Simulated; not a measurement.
# ZrWN2: one candidate of a structure search, part 2 of 2

Where does this trial cell of ZrWN2 go when cell and atoms are let free?

DFT PBE, scalar-relativistic, plane waves, PAW. The steps go on from the part before.

## Step 4: Final relaxation

The end of the coarse run is made exact in the group found at a tolerance of 0.06 Å and reduced to its primitive cell.

Input file input.yaml:

```yaml
crystal:
  lattice:
    - [2.76160816, -1.6149209225, 0.0]
    - [2.76160816, 1.6149209225, 0.0]
    - [-1.8856534696, 0.0, 4.9688619176]
  atoms:
    - { symbol: Zr, position: [0.5, 0.5, 0.5] }
    - { symbol: W, position: [0.0, 0.0, 0.0] }
    - { symbol: "N", position: [0.2539971169, 0.2539971169, 0.7599101318] }
    - { symbol: "N", position: [0.7460028831, 0.7460028831, 0.2400898682] }
basis:
  ecutwfc: 420
kpoints:
  mp_grid: { grid: [16, 16, 10] }
hamiltonian:
  xc: pbe
scf:
  occupations: { method: gaussian, width: 0.1 }
output:
  forces: true
  stress: true
  eigenvalues: true
relax:
  adjacent_minimum: "off"
  f_tol: 0.01
  max_steps: 80
  cell: { stress_tol: 0.05 }
```

Run with:

```
dft run input.yaml --threads 1 --pin off --max-ram 2560MiB --backend cpu --events-out ev --progress --plain --runs-dir out
```

What it wrote:

```text
Warning: RAYON_NUM_THREADS=1 ignored (pool sized by the plan → 1); use --threads N
Engine: dft, x86_64-unknown-linux-gnu
Pseudopotentials: kind: paw
Pseudopotential: Zr, paw, valence charge 12, recommended cutoff 420 eV (normal), Zr.paw
Pseudopotential: W, paw, valence charge 14, recommended cutoff 420 eV (normal), W.paw
Pseudopotential: N, paw, valence charge 5, recommended cutoff 420 eV (normal), N.paw
Functional definition: PBE
  parameter kappa = 0.804
  parameter beta = 0.06672455060314922
  exchange = pbe_x(kappa = kappa, mu = beta*pi^2/3)
  correlation = pbe_c(beta = beta)
Crystal: 4 atoms, lattice volume = 44.320 Å³
Basis set: ecut = 420 eV, 877 PW (Γ), exchange–correlation on 48×48×72 points (8 copies of the dense FFT grid, shifted against one another)
Bands: 22, of which v1, the nominal top of the filled ones, is band 18 counted from 1 (17 counted from 0)
Symmetry: 4 space group operations
Space group: C2/m (ITA 12), of the structure as read, at distance tolerance 3.5e-5 Å
k-points: 690 of 2560
Non-local potential: Zr, projectors of the file, l = 0: 3, l = 1: 2, l = 2: 2, l = 3: 2
Non-local potential: W, projectors of the file, l = 0: 3, l = 1: 2, l = 2: 2, l = 3: 1
Non-local potential: N, projectors of the file, l = 0: 2, l = 1: 2, l = 2: 1
PAW form: soft (Blöchl's): semilocal exchange-correlation on the pseudo side does not see the compensation charge
PAW one-centre angular grid: Zr, 590 points (default); XC on 64 Gauss nodes
PAW one-centre angular grid: W, 590 points (default); XC on 64 Gauss nodes
PAW one-centre angular grid: N, 110 points (default); XC on 64 Gauss nodes
Initial density: superposition of atomic densities (neutral atoms: chi_scale 0, normalization atom), corrected by the library's trained network
Initial wavefunctions: pseudopotential atomic-orbital guess
Functional: x = pbe(κ = 0.804, μ = 0.2195149727645171), c = pbe(β = 0.06672455060314922)
SCF iter   1: F=—  HF=-15339.753756 eV  |F-HF|=—  |Δ(HF+E_count)|=         —  Δρ=4.76e-3  dr2=6.52e-3  ethr=1.77e-3  ⟨swp⟩=5.0  Hψ=68446  notcnv=0
preconditioner: auto → Kerker (q_TF=auto, 2.635 Å⁻¹)  [metal: Δε(μ)=0.006 eV  Ē_g=9.065 eV  σ=0.100 eV  W_gap=0.03  n_scr=16 (ndim 8)  ℏωp=24.9 eV  f_vac=0.000  D(μ)=1.88/eV (n_scr^D=16)]
SCF iter   2: F=—  HF=-15339.753048 eV  |F-HF|=—  |Δ(HF+E_count)|=   7.08e-4  Δρ=2.17e-3  dr2=9.08e-4  ethr=1.81e-5  ⟨swp⟩=1.3  Hψ=23649  notcnv=0
SCF iter   3: F=—  HF=-15339.753165 eV  |F-HF|=—  |Δ(HF+E_count)|=   1.17e-4  Δρ=7.58e-4  dr2=1.28e-4  ethr=2.52e-6  ⟨swp⟩=2.0  Hψ=24618  notcnv=0
SCF iter   4: F=—  HF=-15339.753181 eV  |F-HF|=—  |Δ(HF+E_count)|=   1.69e-5  Δρ=1.07e-4  dr2=3.94e-6  ethr=3.56e-7  ⟨swp⟩=2.3  Hψ=21323  notcnv=0
SCF iter   5: F=—  HF=-15339.753161 eV  |F-HF|=—  |Δ(HF+E_count)|=   2.08e-5  Δρ=4.98e-5  dr2=1.30e-6  ethr=1.09e-8  ⟨swp⟩=2.0  Hψ=22129  notcnv=0
SCF iter   6: F=-15339.753160 eV  HF=-15339.753161 eV  |F-HF|=1.31e-8  |Δ(HF+E_count)|=   2.05e-7  Δρ=1.17e-5  dr2=5.16e-8  ethr=2.78e-10  ⟨swp⟩=3.8  Hψ=64631  notcnv=0
SCF 1 converged in 6 iterations: F = -15339.753160 eV  dr2 = 5.16e-8
relax step   1: F+E_penalty+E_count = -15339.75316049 eV  Δ(F+E_penalty+E_count) = +0.000e0 eV  max|allowed force component| = 3.717e-2 eV/Å  Δτ_max = 0.0000 Å  P = -0.183 GPa  Ω = 44.320 Å³  (6 SCF iters, dr2 threshold 1.00e-7 eV, accepted)
Crystal: 4 atoms, lattice volume = 44.347 Å³
Basis set: ecut = 420 eV, 853 PW (Γ), exchange–correlation on 48×48×72 points (8 copies of the dense FFT grid, shifted against one another)
Initial density: handed on by an earlier stage of this run
Initial wavefunctions: those handed on with the density
iter 1 solved again at ethr=3.27e-5 eV; its pass at ethr=3.10e-3 eV (dr2=1.18e-2 eV) is discarded
SCF iter   1: F=—  HF=-15339.762761 eV  |F-HF|=—  |Δ(HF+E_count)|=         —  Δρ=3.71e-3  dr2=1.18e-2  ethr=3.27e-5  ⟨swp⟩=1.2  Hψ=95870  notcnv=0
preconditioner: auto → Kerker (q_TF=auto, 2.635 Å⁻¹)  [metal: Δε(μ)=0.003 eV  Ē_g=9.047 eV  σ=0.100 eV  W_gap=0.02  n_scr=16 (ndim 8)  ℏωp=24.9 eV  f_vac=0.000  D(μ)=1.95/eV (n_scr^D=20)]
SCF iter   2: F=—  HF=-15339.761520 eV  |F-HF|=—  |Δ(HF+E_count)|=   1.24e-3  Δρ=2.11e-3  dr2=4.08e-3  ethr=3.27e-5  ⟨swp⟩=1.0  Hψ=15211  notcnv=0
SCF iter   3: F=—  HF=-15339.760811 eV  |F-HF|=—  |Δ(HF+E_count)|=   7.09e-4  Δρ=3.21e-4  dr2=5.54e-5  ethr=1.13e-5  ⟨swp⟩=1.9  Hψ=17536  notcnv=0
SCF iter   4: F=—  HF=-15339.760777 eV  |F-HF|=—  |Δ(HF+E_count)|=   3.33e-5  Δρ=6.55e-5  dr2=1.33e-6  ethr=1.54e-7  ⟨swp⟩=2.2  Hψ=21621  notcnv=0
iter 5 did not close the SCF: its close was put off for the readings that it lacked (scf_convergence_deferred on its scf_iter line)
SCF iter   5: F=-15339.760777 eV  HF=-15339.760778 eV  |F-HF|=4.41e-8  |Δ(HF+E_count)|=   1.16e-7  Δρ=1.59e-5  dr2=1.00e-7  ethr=3.69e-9  ⟨swp⟩=2.2  Hψ=22253  notcnv=0
SCF iter   6: F=-15339.760778 eV  HF=-15339.760778 eV  |F-HF|=3.07e-9  |Δ(HF+E_count)|=   5.96e-9  Δρ=4.65e-6  dr2=8.11e-9  ethr=2.79e-10  ⟨swp⟩=2.4  Hψ=54905  notcnv=0
SCF 2 converged in 6 iterations: F = -15339.760778 eV  dr2 = 8.11e-9
relax step   2: F+E_penalty+E_count = -15339.76077751 eV  Δ(F+E_penalty+E_count) = -7.617e-3 eV  max|allowed force component| = 5.068e-2 eV/Å  Δτ_max = 0.0022 Å  P = -0.501 GPa  Ω = 44.347 Å³  energy of the carried Pulay correction = -7.631e-5 eV  (6 SCF iters, dr2 threshold 4.00e-7 eV, accepted)
Crystal: 4 atoms, lattice volume = 44.253 Å³
Basis set: ecut = 420 eV, 857 PW (Γ), exchange–correlation on 48×48×72 points (8 copies of the dense FFT grid, shifted against one another)
iter 1 solved again at ethr=6.70e-7 eV; its pass at ethr=3.10e-3 eV (dr2=2.41e-4 eV) is discarded
SCF iter   1: F=—  HF=-15339.762267 eV  |F-HF|=—  |Δ(HF+E_count)|=         —  Δρ=8.78e-4  dr2=3.06e-4  ethr=6.70e-7  ⟨swp⟩=2.7  Hψ=91347  notcnv=0
preconditioner: auto → Kerker (q_TF=auto, 2.636 Å⁻¹)  [metal: Δε(μ)=0.002 eV  Ē_g=9.065 eV  σ=0.100 eV  W_gap=0.01  n_scr=16 (ndim 8)  ℏωp=25.0 eV  f_vac=0.000  D(μ)=1.92/eV (n_scr^D=16)]
SCF iter   2: F=—  HF=-15339.762182 eV  |F-HF|=—  |Δ(HF+E_count)|=   8.49e-5  Δρ=4.38e-4  dr2=8.08e-5  ethr=6.70e-7  ⟨swp⟩=2.4  Hψ=20297  notcnv=0
SCF iter   3: F=—  HF=-15339.762160 eV  |F-HF|=—  |Δ(HF+E_count)|=   2.21e-5  Δρ=9.64e-5  dr2=4.57e-6  ethr=2.24e-7  ⟨swp⟩=2.3  Hψ=21963  notcnv=0
iter 4 did not close the SCF: its close was put off for the readings that it lacked (scf_convergence_deferred on its scf_iter line)
SCF iter   4: F=-15339.762158 eV  HF=-15339.762159 eV  |F-HF|=2.22e-8  |Δ(HF+E_count)|=   1.13e-6  Δρ=2.34e-5  dr2=1.80e-7  ethr=1.27e-8  ⟨swp⟩=2.3  Hψ=21595  notcnv=0
iter 5 did not close the SCF: its close was put off for the readings that it lacked (scf_convergence_deferred on its scf_iter line)
SCF iter   5: F=-15339.762159 eV  HF=-15339.762159 eV  |F-HF|=8.95e-10  |Δ(HF+E_count)|=  7.75e-10  Δρ=3.58e-6  dr2=2.86e-9  ethr=5.01e-10  ⟨swp⟩=2.4  Hψ=23831  notcnv=0
SCF iter   6: F=-15339.762159 eV  HF=-15339.762159 eV  |F-HF|=1.46e-11  |Δ(HF+E_count)|=   1.30e-9  Δρ=4.76e-7  dr2=7.58e-11  ethr=7.94e-12  ⟨swp⟩=1.1  Hψ=45144  notcnv=0
SCF 3 converged in 6 iterations: F = -15339.762159 eV  dr2 = 7.58e-11
relax step   3: F+E_penalty+E_count = -15339.76215851 eV  Δ(F+E_penalty+E_count) = -1.381e-3 eV  max|allowed force component| = 1.320e-2 eV/Å  Δτ_max = 0.0022 Å  P = +0.178 GPa  Ω = 44.253 Å³  energy of the carried Pulay correction = +1.877e-4 eV  (6 SCF iters, dr2 threshold 4.00e-7 eV, accepted)
[... 12 lines left out ...]
relax step   4: F+E_penalty+E_count = -15339.76215441 eV  Δ(F+E_penalty+E_count) = +4.104e-6 eV  max|allowed force component| = 4.333e-3 eV/Å  Δτ_max = 0.0011 Å  P = -0.019 GPa  Ω = 44.283 Å³  energy of the carried Pulay correction = +1.049e-4 eV  (6 SCF iters, dr2 threshold 3.65e-7 eV, accepted)
[... 12 lines left out ...]
relax step   5: F+E_penalty+E_count = -15339.76217153 eV  Δ(F+E_penalty+E_count) = -1.712e-5 eV  max|allowed force component| = 2.004e-4 eV/Å  Δτ_max = 0.0004 Å  P = -0.000 GPa  Ω = 44.280 Å³  energy of the carried Pulay correction = +1.131e-4 eV  (6 SCF iters, dr2 threshold 2.03e-8 eV, accepted)
[... 17 lines left out ...]
relax step   6: F+E_penalty+E_count = -15339.76235651 eV  Δ(F+E_penalty+E_count) = -1.850e-4 eV  max|allowed force component| = 1.812e-4 eV/Å  Δτ_max = 0.0000 Å  P = +0.006 GPa  Ω = 44.280 Å³  stress off target by 9.73e-2 GPa  SCF on the basis re-selected at this cell (its energy is not comparable with the rows above)  (9 SCF iters)
[... 12 lines left out ...]
relax step   7: F+E_penalty+E_count = -15339.76237097 eV  Δ(F+E_penalty+E_count) = -1.446e-5 eV  max|allowed force component| = 3.142e-4 eV/Å  Δτ_max = 0.0001 Å  P = -0.000 GPa  Ω = 44.280 Å³  energy of the carried Pulay correction = -1.764e-7 eV  (6 SCF iters, dr2 threshold 2.37e-8 eV, accepted)
iter 1 solved again at ethr=3.78e-8 eV; its pass at ethr=3.10e-3 eV (dr2=1.36e-5 eV) is discarded
SCF iter   1: F=—  HF=-15339.762399 eV  |F-HF|=—  |Δ(HF+E_count)|=         —  Δρ=1.56e-5  dr2=2.75e-9  ethr=3.78e-8  ⟨swp⟩=3.0  Hψ=112122  notcnv=0
preconditioner: auto → Kerker (q_TF=auto, 2.636 Å⁻¹)  [metal: Δε(μ)=0.003 eV  Ē_g=9.058 eV  σ=0.100 eV  W_gap=0.02  n_scr=16 (ndim 8)  ℏωp=25.0 eV  f_vac=0.000  D(μ)=1.92/eV (n_scr^D=16)]
SCF iter   2: F=—  HF=-15339.762374 eV  |F-HF|=—  |Δ(HF+E_count)|=   2.51e-5  Δρ=7.97e-6  dr2=7.60e-10  ethr=7.64e-12  ⟨swp⟩=2.9  Hψ=30815  notcnv=0
iter 3 did not close the SCF: its close was put off for the readings that it lacked (scf_convergence_deferred on its scf_iter line)
SCF iter   3: F=-15339.762374 eV  HF=-15339.762374 eV  |F-HF|=3.82e-11  |Δ(HF+E_count)|=   7.51e-8  Δρ=3.16e-7  dr2=6.55e-12  ethr=2.11e-12  ⟨swp⟩=2.5  Hψ=21384  notcnv=0
iter 4 did not close the SCF: its close was put off for the readings that it lacked (scf_convergence_deferred on its scf_iter line)
SCF iter   4: F=-15339.762374 eV  HF=-15339.762374 eV  |F-HF|=0.00e0  |Δ(HF+E_count)|=  3.46e-11  Δρ=1.27e-7  dr2=1.48e-12  ethr=1.00e-12  ⟨swp⟩=1.0  Hψ=15180  notcnv=0
iter 5 did not close the SCF: its close was put off for the readings that it lacked (scf_convergence_deferred on its scf_iter line)
SCF iter   5: F=-15339.762374 eV  HF=-15339.762374 eV  |F-HF|=7.28e-12  |Δ(HF+E_count)|=  7.28e-12  Δρ=9.92e-9  dr2=3.77e-14  ethr=1.00e-12  ⟨swp⟩=1.0  Hψ=15180  notcnv=0
iter 6 did not close the SCF: its close was put off for the readings that it lacked (scf_convergence_deferred on its scf_iter line)
SCF iter   6: F=-15339.762374 eV  HF=-15339.762374 eV  |F-HF|=3.64e-12  |Δ(HF+E_count)|=    0.00e0  Δρ=5.99e-9  dr2=8.29e-15  ethr=1.00e-12  ⟨swp⟩=1.0  Hψ=15180  notcnv=0
SCF iter   7: F=-15339.762374 eV  HF=-15339.762374 eV  |F-HF|=1.82e-12  |Δ(HF+E_count)|=  1.82e-12  Δρ=2.87e-9  dr2=1.30e-15  ethr=1.00e-12  ⟨swp⟩=1.7  Hψ=34211  notcnv=0
SCF 8 converged in 7 iterations: F = -15339.762374 eV  dr2 = 1.30e-15
relax step   8: F+E_penalty+E_count = -15339.76237358 eV  Δ(F+E_penalty+E_count) = -2.612e-6 eV  max|allowed force component| = 3.257e-4 eV/Å  Δτ_max = 0.0000 Å  P = -0.000 GPa  Ω = 44.280 Å³  stress off target by 1.21e-2 GPa  SCF on the basis re-selected at this cell (its energy is not comparable with the rows above)  (7 SCF iters)
basis re-selected at this cell: Δ(F+E_penalty+E_count) = -2.612e-6 eV, ΔP = +0.000 GPa vs the last step (what re-selecting the basis moved, of the pressure what is left beyond the Pulay correction that the steps carried, after the strain that the cell walked since its last selection, with what the two solves' SCF thresholds leave and, on support functions, any second-order correction that the steps lacked; it is no measure of the basis error at this ecutwfc). This SCF's stress stands 1.21e-2 GPa from its target on what of the cell is left free (relax.cell.stress_tol is 5.00e-2 GPa) and its largest allowed force component is 3.26e-4 eV/Å (relax.f_tol is 1.00e-2 eV/Å): within both
SCF converged after 7 iterations
Free energy (F): -15339.762374 eV
Harris-Foulkes:  -15339.762374 eV  (|F-HF|=1.82e-12)
Internal energy: -15339.752755 eV  (E = F + TS)
E sigma→0 (E₀):  -15339.757564 eV
Entropy (-TS):   -0.009619 eV (-2.405 meV/atom)
Fermi energy:    20.305004 eV
--- Per-component energies (eV) ---
  E_band       = -74.739221
  E_kinetic    = 1052.426467
  E_local      = -1347.236809  (includes V_loc(G=0)·N_el)
  E_nonlocal   = 169.058115
  E_hartree    = 440.231294
  E_xc         = -551.902479
  E_vxc        = -586.896232  (∫ρ·V_xc dr)
  E_paw        = -11770.265678  (= ΣΔE_a)
  E_vpaw       = -242.553493  (= ΣTr[D̂ρ^β])
  E_aug_tail   = 0.000142  (compensation charges beyond the density's cutoff)
  E_ewald      = -3332.063808
  E_smearing   = -0.009619  (= −TS)
  E_closure    = -0.000000  (closes the sum)
  Σ components = -15339.762374   (vs F -15339.762374, Δ=0.00e0)
--- Forces (eV/Å), atoms counted from 1 ---
  atom   1  Zr     0.00000000     0.00000000     0.00000000
  atom   2  W      0.00000000     0.00000000    -0.00000000
  atom   3  N     -0.00032570    -0.00000000     0.00023272
  atom   4  N      0.00032570     0.00000000    -0.00023272
  max |Σ_I F_I| component: 0.00e0 eV/Å
--- Stress (GPa, compression-positive) ---
       -0.002102       0.000000       0.008877
        0.000000      -0.005287       0.000000
        0.008877       0.000000       0.006505
  P = ⅓ Tr σ = -0.0003 GPa (-0.003 kbar)
--- Band table (eV; the first three rows and the last of 690) ---
  k-point 0: bands = ["-55.1743", "-29.5838", "-19.4576", "-19.3181", "-19.3179", "-7.9482", "-7.2653", "-7.2652", "2.3973", "5.2149", "11.0448", "13.0448", "13.0458", "16.8449", "16.8451", "17.0327", "18.1215", "18.1215", "18.6830", "20.4876", "20.4888", "22.0211"]
  k-point 1: bands = ["-55.1743", "-29.5839", "-19.4565", "-19.3181", "-19.3179", "-7.9550", "-7.2654", "-7.2653", "2.4567", "5.1308", "11.1651", "13.0921", "13.0931", "16.6365", "16.6368", "16.7571", "18.1974", "18.1974", "18.7618", "20.7358", "20.7371", "21.9110"]
  k-point 2: bands = ["-55.1743", "-29.5843", "-19.4535", "-19.3181", "-19.3179", "-7.9728", "-7.2657", "-7.2656", "2.6284", "4.8983", "11.5067", "13.2305", "13.2314", "16.1068", "16.1618", "16.1621", "18.3837", "18.3838", "18.9019", "21.3465", "21.3476", "21.4326"]
  k-point 689: bands = ["-55.1570", "-29.4662", "-19.6701", "-19.3995", "-19.3835", "-8.2964", "-7.7167", "-7.4811", "4.1078", "4.2247", "12.3625", "13.0453", "13.9604", "14.1725", "14.2050", "14.6356", "18.2059", "19.2561", "21.2477", "21.3840", "23.5659", "23.8100"]
--- Relaxed structure (6 steps of the walk, 6 accepted, 2 SCFs on fresh bases) ---
  F+E_penalty+E_count = -15339.76237358 eV   max|allowed force component| = 3.257e-4 eV/Å   (the final SCF, on the basis selected at the relaxed cell)
  cell:  # Å, volume = 44.2803 Å³
    - [2.756765801221559, -1.5916385372874393, 0.012012527549632463]
    - [2.756765801221559, 1.5916385372874393, 0.012012527549632453]
    - [-1.8607333515673588, -1.5299051678014802e-17, 5.037762721036231]
  atoms:
    - { symbol: Zr, position: [0.4999999999999999, 0.4999999999999999, 0.4999999999999999] }
    - { symbol: W, position: [-1.4722429509408194e-20, -1.4722429509408194e-20, -2.350988701644575e-38] }
    - { symbol: N, position: [0.25357688120951544, 0.25357688120951544, 0.7607409546392495] }
    - { symbol: N, position: [0.7464231187904845, 0.7464231187904845, 0.2392590453607505] }
```

Run time: 11 min. Hardware: 1 thread of Intel Xeon at 2.50GHz (Skylake/Cascade Lake), shared host; peak memory 0.85 GiB.

Step by step:

```csv
step,E - E(step 1) (eV/cell),largest force component (eV/Å),pressure (GPa),volume (Å³)
1,0.0000,0.0372,-0.18,44.32
2,-0.0076,0.0507,-0.50,44.35
3,-0.0090,0.0132,0.18,44.25
4,-0.0090,0.0043,-0.02,44.28
5,-0.0090,0.0002,0.00,44.28
6,-0.0092,0.0002,0.01,44.28
7,-0.0092,0.0003,0.00,44.28
8,-0.0092,0.0003,0.00,44.28
```

Step 1 is the start. Steps 6, 8 each repeat the geometry before them on a plane-wave basis chosen anew, so the energy can jump there without any move.

Lengths and angles in the start's conventional setting:

|  | before | after | change |
| --- | --- | --- | --- |
| a (Å) | 5.523 | 5.514 | -0.2 % |
| b (Å) | 3.230 | 3.183 | -1.4 % |
| c (Å) | 5.315 | 5.370 | +1.0 % |
| β (°) | 110.78 | 110.02 | -0.7 % |
| volume (Å³/atom) | 11.08 | 11.07 | -0.1 % |
| shortest distance (Å) | 2.203 | 2.199 | -0.2 % |
| space group (0.01 Å) | C2/m | R-3m | changed |

Forces and stress were held to the start's 4 operations: a distortion of lower symmetry was not tested.

## Step 5: Summary of results

The summary covers parts 1 to 2. Changes of volume or cell count from the first structure of part 1.

| quantity | value |
| --- | --- |
| symmetry at the end (tolerance 0.05 Å) | space group R-3m (No. 166) |
| conventional cell | a = 3.183 Å, b = 3.183 Å, c = 15.137 Å, α = 90.00°, β = 90.00°, γ = 120.00° |
| volume | 11.07 Å³/atom |
| energy over the elements (uncorrected; H, N, O, F and Cl as molecules) | -0.77 eV/atom |
| gap on the mesh | none (metal) |

In words: The symmetry goes from space group C2/m (No. 12) to space group R-3m (No. 166) (read at 0.05 Å; 0.001 Å gives C2/m (No. 12)), and the volume per atom shrinks by 1.2 % from the first guess. It lies below the elements, which doesn't yet make it stable: competing phases were not computed in this session. No finished test with a distortion of lower symmetry is shown, so the end may be a saddle point. The runs treat W without spin-orbit coupling. Other magnetic orders were not searched.
